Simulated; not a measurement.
# SrSi3Ge3O12: from a guess to a relaxed structure, part 2 of 2

The task: take a trial cell of SrSi3Ge3O12 to zero force and stress.

DFT PBE, scalar-relativistic, plane waves, PAW. The steps go on from the part before.

## (4) Full relaxation

The end of the coarse run is made exact in the group found at a tolerance of 0.06 Å and reduced to its primitive cell.

Input file input.yaml:

```yaml
crystal:
  lattice:
    - [6.9777550802, 0.0, 0.0]
    - [0.0, 6.9777550802, 0.0]
    - [0.0, 0.0, 6.9777550802]
  atoms:
    - { symbol: Sr, position: [0.5, 0.5, 0.5] }
    - { symbol: Si, position: [0.5, 0.0, 0.0] }
    - { symbol: Si, position: [0.0, 0.0, 0.5] }
    - { symbol: Si, position: [0.0, 0.5, 0.0] }
    - { symbol: Ge, position: [0.0, 0.5, 0.5] }
    - { symbol: Ge, position: [0.5, 0.5, 0.0] }
    - { symbol: Ge, position: [0.5, 0.0, 0.5] }
    - { symbol: O, position: [0.5, 0.2401248288, 0.0] }
    - { symbol: O, position: [0.5, 0.7598751712, 0.0] }
    - { symbol: O, position: [0.5, 0.0, 0.7598751712] }
    - { symbol: O, position: [0.5, 0.0, 0.2401248288] }
    - { symbol: O, position: [0.0, 0.2401248288, 0.5] }
    - { symbol: O, position: [0.0, 0.7598751712, 0.5] }
    - { symbol: O, position: [0.7598751712, 0.0, 0.5] }
    - { symbol: O, position: [0.2401248288, 0.0, 0.5] }
    - { symbol: O, position: [0.0, 0.5, 0.7598751712] }
    - { symbol: O, position: [0.0, 0.5, 0.2401248288] }
    - { symbol: O, position: [0.7598751712, 0.5, 0.0] }
    - { symbol: O, position: [0.2401248288, 0.5, 0.0] }
basis:
  ecutwfc: 420
kpoints:
  mp_grid: { grid: [6, 6, 6] }
hamiltonian:
  xc: pbe
scf:
  occupations: { method: gaussian, width: 0.1 }
output:
  forces: true
  stress: true
  eigenvalues: true
  write_density: true
  write_potential: true
  elf: true
  volumetric_format: npy
relax:
  adjacent_minimum: "off"
  f_tol: 0.01
  max_steps: 80
  cell: { stress_tol: 0.05 }
```

The run is started by

```
dft run input.yaml --threads 1 --pin off --max-ram 2560MiB --backend cpu --events-out ev --progress --plain --runs-dir out
```

Standard output:

```text
Warning: RAYON_NUM_THREADS=1 ignored (pool sized by the plan → 1); use --threads N
Engine: dft, aarch64-unknown-linux-gnu
Pseudopotentials: kind: paw
Pseudopotential: Sr, paw, valence charge 10, recommended cutoff 420 eV (normal), Sr.paw
Pseudopotential: Si, paw, valence charge 4, recommended cutoff 420 eV (normal), Si.paw
Pseudopotential: Ge, paw, valence charge 14, recommended cutoff 420 eV (normal), Ge.paw
Pseudopotential: O, paw, valence charge 6, recommended cutoff 420 eV (normal), O.paw
Functional definition: PBE
  parameter kappa = 0.804
  parameter beta = 0.06672455060314922
  exchange = pbe_x(kappa = kappa, mu = beta*pi^2/3)
  correlation = pbe_c(beta = beta)
Crystal: 19 atoms, lattice volume = 339.740 Å³
Basis set: ecut = 420 eV, 6619 PW (Γ), exchange–correlation on 96×96×96 points (8 copies of the dense FFT grid, shifted against one another)
Bands: 87, of which v1, the nominal top of the filled ones, is band 68 counted from 1 (67 counted from 0)
Symmetry: 48 space group operations
Space group: Pm-3m (ITA 221), of the structure as read, at distance tolerance 7.0e-5 Å
k-points: 20 of 216
Non-local potential: Sr, projectors of the file, l = 0: 3, l = 1: 2, l = 2: 2
Non-local potential: Si, projectors of the file, l = 0: 2, l = 1: 2, l = 2: 2
Non-local potential: Ge, projectors of the file, l = 0: 2, l = 1: 2, l = 2: 3, l = 3: 1
Non-local potential: O, projectors of the file, l = 0: 2, l = 1: 2, l = 2: 1
PAW form: soft (Blöchl's): semilocal exchange-correlation on the pseudo side does not see the compensation charge
PAW one-centre angular grid: Sr, 110 points (default); XC on 64 Gauss nodes
PAW one-centre angular grid: Si, 110 points (default); XC on 64 Gauss nodes
PAW one-centre angular grid: Ge, 590 points (default); XC on 64 Gauss nodes
PAW one-centre angular grid: O, 110 points (default); XC on 64 Gauss nodes
Initial density: superposition of atomic densities (neutral atoms: chi_scale 0, normalization atom), corrected by the library's trained network
Initial wavefunctions: pseudopotential atomic-orbital guess
Functional: x = pbe(κ = 0.804, μ = 0.2195149727645171), c = pbe(β = 0.06672455060314922)
SCF iter   1: F=—  HF=-25139.937974 eV  |F-HF|=—  |Δ(HF+E_count)|=         —  Δρ=4.76e-3  dr2=4.66e-2  ethr=1.77e-3  ⟨swp⟩=7.5  Hψ=8723  notcnv=0  defer=22
preconditioner: auto → LDOS  [metal: Δε(μ)=0.049 eV  Ē_g=15.919 eV  σ=0.100 eV  W_gap=0.25  n_scr=80 (ndim 8)  ℏωp=23.3 eV  f_vac=0.235  D(μ)=2.89/eV (n_scr^D=6)  β→1.0]
SCF iter   2: F=—  HF=-25139.941165 eV  |F-HF|=—  |Δ(HF+E_count)|=   3.19e-3  Δρ=1.55e-3  dr2=7.61e-3  ethr=3.42e-5  ⟨swp⟩=2.1  Hψ=3193  notcnv=0  defer=161
SCF iter   3: F=—  HF=-25139.940800 eV  |F-HF|=—  |Δ(HF+E_count)|=   3.64e-4  Δρ=9.67e-4  dr2=2.77e-3  ethr=5.59e-6  ⟨swp⟩=2.0  Hψ=2567  notcnv=0  defer=161
SCF iter   4: F=—  HF=-25139.940275 eV  |F-HF|=—  |Δ(HF+E_count)|=   5.25e-4  Δρ=2.17e-4  dr2=2.18e-4  ethr=2.04e-6  ⟨swp⟩=2.0  Hψ=2459  notcnv=0  defer=161
SCF iter   5: F=—  HF=-25139.940270 eV  |F-HF|=—  |Δ(HF+E_count)|=   4.60e-6  Δρ=8.55e-5  dr2=3.49e-5  ethr=1.61e-7  ⟨swp⟩=2.0  Hψ=2479  notcnv=0  defer=161
SCF iter   6: F=—  HF=-25139.942171 eV  |F-HF|=—  |Δ(HF+E_count)|=   1.90e-3  Δρ=1.85e-5  dr2=1.26e-6  ethr=2.56e-8  ⟨swp⟩=2.0  Hψ=2888  notcnv=0  defer=167
SCF iter   7: F=-25139.942171 eV  HF=-25139.942171 eV  |F-HF|=4.10e-8  |Δ(HF+E_count)|=   2.10e-7  Δρ=5.40e-6  dr2=5.40e-8  ethr=7.35e-11  ⟨swp⟩=16.6  Hψ=16067  notcnv=0
SCF 1 converged in 7 iterations: F = -25139.942171 eV  dr2 = 5.40e-8
relax step   1: F+E_penalty+E_count = -25139.94217060 eV  Δ(F+E_penalty+E_count) = +0.000e0 eV  max|allowed force component| = 4.307e-3 eV/Å  Δτ_max = 0.0000 Å  P = +0.218 GPa  Ω = 339.740 Å³  (7 SCF iters, dr2 threshold 1.00e-7 eV, accepted)
[... 12 lines left out ...]
relax step   2: F+E_penalty+E_count = -25139.94161781 eV  Δ(F+E_penalty+E_count) = +5.528e-4 eV  max|allowed force component| = 5.020e-4 eV/Å  Δτ_max = 0.0002 Å  P = +0.117 GPa  Ω = 340.091 Å³  energy of the carried Pulay correction = -9.235e-4 eV  (5 SCF iters, dr2 threshold 1.19e-7 eV, accepted)
[... 10 lines left out ...]
relax step   3: F+E_penalty+E_count = -25139.94070469 eV  Δ(F+E_penalty+E_count) = +9.131e-4 eV  max|allowed force component| = 1.191e-4 eV/Å  Δτ_max = 0.0001 Å  P = +0.001 GPa  Ω = 340.494 Å³  energy of the carried Pulay correction = -1.985e-3 eV  (6 SCF iters, dr2 threshold 3.44e-8 eV, accepted)
[... 10 lines left out ...]
relax step   4: F+E_penalty+E_count = -25139.94266818 eV  Δ(F+E_penalty+E_count) = -1.963e-3 eV  max|allowed force component| = 6.733e-5 eV/Å  Δτ_max = 0.0000 Å  P = +0.011 GPa  Ω = 340.494 Å³  stress off target by 1.12e-2 GPa  SCF on the basis re-selected at this cell (its energy is not comparable with the rows above)  (6 SCF iters)
basis re-selected at this cell: Δ(F+E_penalty+E_count) = -1.963e-3 eV, ΔP = +0.011 GPa vs the last step (what re-selecting the basis moved, of the pressure what is left beyond the Pulay correction that the steps carried, after the strain that the cell walked since its last selection, with what the two solves' SCF thresholds leave and, on support functions, any second-order correction that the steps lacked; it is no measure of the basis error at this ecutwfc). This SCF's stress stands 1.12e-2 GPa from its target on what of the cell is left free (relax.cell.stress_tol is 5.00e-2 GPa) and its largest allowed force component is 6.73e-5 eV/Å (relax.f_tol is 1.00e-2 eV/Å): within both
WARN: The input density's exchange-correlation potential varies sharply where the density is thin. Do not read a vacuum level from v_tot or v_xc, or from such a field of the output density. On a cell that repeats whose density bears no net charge and no dipole along the vacuum's axis use v_es (v_loc + v_h of the components); under efield.dipole_correction with no amplitude use v_es + v_field, which holds any external_charges[].barrier, or the levels of the report's work_function block, which leave it out; under a non-zero efield.amplitude the vacuum is tilted and has no level; on a cell that repeats and bears such a dipole with no correction it is tilted too, and efield.dipole_correction with no amplitude gives each side of its ramp a level where efield: is served; in a cell that repeats whose density bears a net charge (total_charge, or a fill off its count) it is curved and has none; of a slab under crystal.periodic whose density bears no net charge use v_es, which has a level on each side, short of where the two are joined; of another it falls or rises all the way out and has none; of a slab beside external_charges read slab_vacuum_level instead, which it has where they leave it neutral. The grid or the basis barely resolves most such structure, and the values can differ between equally converged runs; as a rule a tighter scf.convergence.dr2_threshold does not remove it. Where the density itself ripples (under the LDA too) a higher basis.ecutwfc lessens it. The files hold the spikes' plane waves up to the density's cutoff. Files: v_tot and the like, and their columns of v_z.tsv (output.write_potential); v_xc and the like, and their columns of v_comp_z.tsv (output.write_potential_components); where files of the output density stand in their place, no point of their own thin density is over the threshold below, and this is of outcome.potential() and, of a run that writes arrays (npy), the arrays of these names. Measured: with its Gaussian average of σ = 0.25 Å subtracted twice, the exchange-correlation potential is over 0.1 eV at 421 of the grid points where the equally averaged density (valence and model cores) is under 1e-3 e/Å³, and 2.54 eV at the most among them, at an averaged density of 4.8e-4 e/Å³. See output.write_potential in the manual, Limitations
SCF converged after 6 iterations
Free energy (F): -25139.942668 eV
Harris-Foulkes:  -25139.942668 eV  (|F-HF|=2.18e-11)
Internal energy: -25139.928344 eV  (E = F + TS)
E sigma→0 (E₀):  -25139.935506 eV
Entropy (-TS):   -0.014324 eV (-0.754 meV/atom)
Fermi energy:    4.552128 eV
--- Per-component energies (eV) ---
  E_band       = -1183.472889
  E_kinetic    = 2816.495993
  E_local      = -17864.582121  (includes V_loc(G=0)·N_el)
  E_nonlocal   = 2122.907113
  E_hartree    = 7401.352656
  E_xc         = -1441.111441
  E_vxc        = -1614.107763  (∫ρ·V_xc dr)
  E_paw        = -12209.992004  (= ΣΔE_a)
  E_vpaw       = -1446.922501  (= ΣTr[D̂ρ^β])
  E_aug_tail   = 0.030067  (compensation charges beyond the density's cutoff)
  E_ewald      = -5965.028607
  E_smearing   = -0.014324  (= −TS)
  E_closure    = 0.000000  (closes the sum)
  Σ components = -25139.942668   (vs F -25139.942668, Δ=0.00e0)
--- Forces (eV/Å), atoms counted from 1 ---
  atom   1  Sr     0.00000000    -0.00000000     0.00000000
  atom   2  Si     0.00000000    -0.00000000     0.00000000
  atom   3  Si    -0.00000000     0.00000000    -0.00000000
  atom   4  Si     0.00000000     0.00000000    -0.00000000
  atom   5  Ge    -0.00000000     0.00000000     0.00000000
  atom   6  Ge     0.00000000     0.00000000     0.00000000
  atom   7  Ge     0.00000000    -0.00000000     0.00000000
  atom   8  O     -0.00000000    -0.00006733    -0.00000000
  atom   9  O      0.00000000     0.00006733     0.00000000
  atom  10  O     -0.00000000    -0.00000000     0.00006733
  atom  11  O      0.00000000     0.00000000    -0.00006733
  atom  12  O      0.00000000    -0.00006733    -0.00000000
  atom  13  O     -0.00000000     0.00006733     0.00000000
  atom  14  O      0.00006733    -0.00000000    -0.00000000
  atom  15  O     -0.00006733     0.00000000     0.00000000
  atom  16  O     -0.00000000     0.00000000     0.00006733
  atom  17  O      0.00000000    -0.00000000    -0.00006733
  atom  18  O      0.00006733     0.00000000     0.00000000
  atom  19  O     -0.00006733    -0.00000000    -0.00000000
  max |Σ_I F_I| component: 3.38e-17 eV/Å
--- Stress (GPa, compression-positive) ---
        0.011159       0.000000      -0.000000
        0.000000       0.011159      -0.000000
       -0.000000      -0.000000       0.011159
  P = ⅓ Tr σ = 0.0112 GPa (0.112 kbar)
--- Band table (eV; the first three rows and the last of 20) ---
  k-point 0: bands = ["-33.3165", "-21.4198", "-21.4162", "-21.4162", "-21.4027", "-21.4027", "-21.3912", "-21.2116", "-21.2116", "-21.2116", "-21.2108", "-21.2108", "-21.2108", "-21.0428", "-21.0428", "-21.0428", "-16.4533", "-15.8452", "-15.8452", "-15.2452", "-15.2452", "-15.2452", "-14.8154", "-14.8154", "-14.8154", "-14.8137", "-14.8137", "-14.8137", "-14.2108", "-14.2108", "-13.0340", "-7.6828", "-5.8491", "-5.8491", "-3.4460", "-3.4460", "-3.4460", "-3.3698", "-3.3698", "-3.3698", "-2.0452", "-2.0452", "-0.5260", "-0.5260", "-0.5260", "-0.4456", "-0.4456", "-0.4456", "0.0722", "0.0722", "0.0722", "0.1077", "0.1077", "0.1077", "0.7370", "1.7197", "1.7197", "1.7197", "2.1361", "2.1361", "2.1361", "2.2343", "2.2343", "2.2343", "2.7445", "2.8044", "2.8044", "2.8044", "4.9432", "4.9432", "6.1650", "6.2759", "6.2759", "6.2759", "7.0079", "7.0079", "7.0079", "7.6101", "7.8660", "7.8660", "8.1559", "8.1559", "8.1559", "9.3703", "9.3703", "10.5501", "10.5501"]
[... 3 lines left out ...]
--- Relaxed structure (3 steps of the walk, 3 accepted, 1 SCFs on fresh bases) ---
  F+E_penalty+E_count = -25139.94266818 eV   max|allowed force component| = 6.733e-5 eV/Å   (the final SCF, on the basis selected at the relaxed cell)
  cell:  # Å, volume = 340.4938 Å³
    - [6.982909613537236, -3.209883240645393e-35, -6.419766481290786e-35]
    - [-1.6049416203226962e-35, 6.982909613537236, 0.0]
    - [1.6049416203226965e-35, 0.0, 6.982909613537236]
  atoms:
    - { symbol: Sr, position: [0.5, 0.5, 0.5] }
    - { symbol: Si, position: [0.5, 1.4311297152934238e-21, 1.2266826131086463e-21] }
    - { symbol: Si, position: [1.0222355109238868e-21, 1.4311297152934332e-21, 0.5] }
    - { symbol: Si, position: [1.02223551092388e-21, 0.5, 1.2266826131086429e-21] }
    - { symbol: Ge, position: [1.0222355109238772e-21, 0.5, 0.5] }
    - { symbol: Ge, position: [0.5, 0.5, 1.226682613108647e-21] }
    - { symbol: Ge, position: [0.5, 1.431129715293426e-21, 0.5] }
    - { symbol: O, position: [0.5, 0.24008647627113092, 1.226682613108649e-21] }
    - { symbol: O, position: [0.5, 0.759913523728869, 1.2266826131086544e-21] }
    - { symbol: O, position: [0.5, 1.4311297152934204e-21, 0.759913523728869] }
    - { symbol: O, position: [0.5, 1.4311297152934323e-21, 0.24008647627113092] }
    - { symbol: O, position: [1.0222355109238706e-21, 0.24008647627113092, 0.5] }
    - { symbol: O, position: [1.022235510923865e-21, 0.759913523728869, 0.5] }
    - { symbol: O, position: [0.759913523728869, 1.4311297152934285e-21, 0.5] }
    - { symbol: O, position: [0.24008647627113092, 1.4311297152934402e-21, 0.5] }
    - { symbol: O, position: [1.0222355109238849e-21, 0.5, 0.759913523728869] }
    - { symbol: O, position: [1.0222355109238755e-21, 0.5, 0.24008647627113092] }
    - { symbol: O, position: [0.759913523728869, 0.5, 1.226682613108652e-21] }
    - { symbol: O, position: [0.24008647627113092, 0.5, 1.2266826131086476e-21] }
```

Run time: 2.7 min. Hardware: 1 thread of Arm Neoverse V2, shared host; peak memory 0.81 GiB.

Step by step:

```csv
step,E - E(step 1) (eV/cell),largest force component (eV/Å),pressure (GPa),volume (Å³)
1,0.0000,0.0043,0.22,339.74
2,0.0006,0.0005,0.12,340.09
3,0.0015,0.0001,0.00,340.49
4,-0.0005,0.0001,0.01,340.49
```

Step 1 is the start. Step 4 repeats the geometry before it on a plane-wave basis chosen anew for that cell, so its energy need not be comparable with the rows above.

|  | before | after | change |
| --- | --- | --- | --- |
| a (Å) | 6.978 | 6.983 | +0.1 % |
| b (Å) | 6.978 | 6.983 | +0.1 % |
| c (Å) | 6.978 | 6.983 | +0.1 % |
| volume (Å³/atom) | 17.88 | 17.92 | +0.2 % |
| shortest distance (Å) | 1.676 | 1.677 | +0.1 % |
| space group (0.01 Å) | Pm-3m | Pm-3m | same |

The run keeps the 48 symmetry operations of the start, so it could not have lowered the symmetry.

Density in a lattice plane of the grid's cell (edges 6.98 and 6.98 Å, at 0.500 of the third edge), which holds Sr and Si and Ge and O.

Ten even steps from '0' (0.02 e/Å³) to '9' (45.28 e/Å³):
```
000000100001210000100000
000000000000000000000000
000000000000000000000000
100000000000000000000000
110000000000000000000001
000000000000000000000000
000000000000000000000000
000000000000000000000000
310000000000000000000001
940000000000000000000004
310000000000000000000001
000000000000000000000000
000000000000000000000000
000000000000000000000000
110000000000000000000001
100000000000000000000000
000000000000000000000000
000000000000000000000000
000000100001210000100000
000001110004940001110000
```
Columns run along the first of these edges and rows up along the second, over one cell in 24 and 20 even steps from the bottom left corner. Atoms in the plane (fractional): Sr at (0.50, 0.50), Si at (0.00, 0.00), Ge at (0.00, 0.50), Ge at (0.50, 0.00), O at (0.00, 0.76), O at (0.00, 0.24), O at (0.76, 0.00), O at (0.24, 0.00).

ELF in the same plane.

Values, 12 rows by 12 columns:
```
0.49 0.22 0.66 0.83 0.66 0.27 0.18 0.27 0.66 0.83 0.66 0.22
0.77 0.66 0.07 0.33 0.29 0.40 0.48 0.40 0.29 0.33 0.07 0.66
0.34 0.83 0.33 0.03 0.06 0.17 0.21 0.17 0.06 0.03 0.33 0.83
0.72 0.66 0.29 0.06 0.03 0.22 0.43 0.22 0.03 0.06 0.29 0.66
0.17 0.27 0.40 0.17 0.22 0.84 0.82 0.84 0.22 0.17 0.40 0.27
0.13 0.18 0.48 0.21 0.43 0.82 0.06 0.82 0.43 0.21 0.48 0.18
0.17 0.27 0.40 0.17 0.22 0.84 0.82 0.84 0.22 0.17 0.40 0.27
0.72 0.66 0.29 0.06 0.03 0.22 0.43 0.22 0.03 0.06 0.29 0.66
0.34 0.83 0.33 0.03 0.06 0.17 0.21 0.17 0.06 0.03 0.33 0.83
0.77 0.66 0.07 0.33 0.29 0.40 0.48 0.40 0.29 0.33 0.07 0.66
0.49 0.22 0.66 0.83 0.66 0.27 0.18 0.27 0.66 0.83 0.66 0.22
0.40 0.49 0.77 0.34 0.72 0.17 0.13 0.17 0.72 0.34 0.77 0.49
```
Columns run along the first of these edges and rows up along the second, over one cell in 12 and 12 even steps from the bottom left corner. Atoms in the plane (fractional): Sr at (0.50, 0.50), Si at (0.00, 0.00), Ge at (0.00, 0.50), Ge at (0.50, 0.00), O at (0.00, 0.76), O at (0.00, 0.24), O at (0.76, 0.00), O at (0.24, 0.00).

Both are smooth fields of the valence electrons: close to the nuclei they are not physical.

The highest ELF values outside the cores: 0.84 beside O, off the lines to its neighbours, 0.7 Å from O; 0.83 on the O–Si line, 0.7 Å from O; 0.58 beside Ge, off the lines to its neighbours, 1.4 Å from Ge.

## (5) Results

What follows sums up all 2 parts. Changes of volume or cell count from the first structure of part 1.

| quantity | value |
| --- | --- |
| symmetry at the end (tolerance 0.05 Å) | space group Pm-3m (No. 221) |
| conventional cell | a = 6.983 Å, b = 6.983 Å, c = 6.983 Å, α = 90.00°, β = 90.00°, γ = 90.00° |
| volume | 17.92 Å³/atom |
| energy over the elements (uncorrected; H, N, O, F and Cl as molecules) | -1.25 eV/atom |
| gap on the mesh | none (metal) |

What this shows: The symmetry goes from space group Pm-3 (No. 200) to space group Pm-3m (No. 221), and the volume per atom grows by 17.8 % from the first guess. It lies below the elements, which doesn't yet make it stable: competing phases were not computed in this session. No finished test with a distortion of lower symmetry is shown, so the end may be a saddle point. Where forces pass 15 eV/Å atoms stand far too close, the PAW spheres overlap strongly and those numbers are rough.
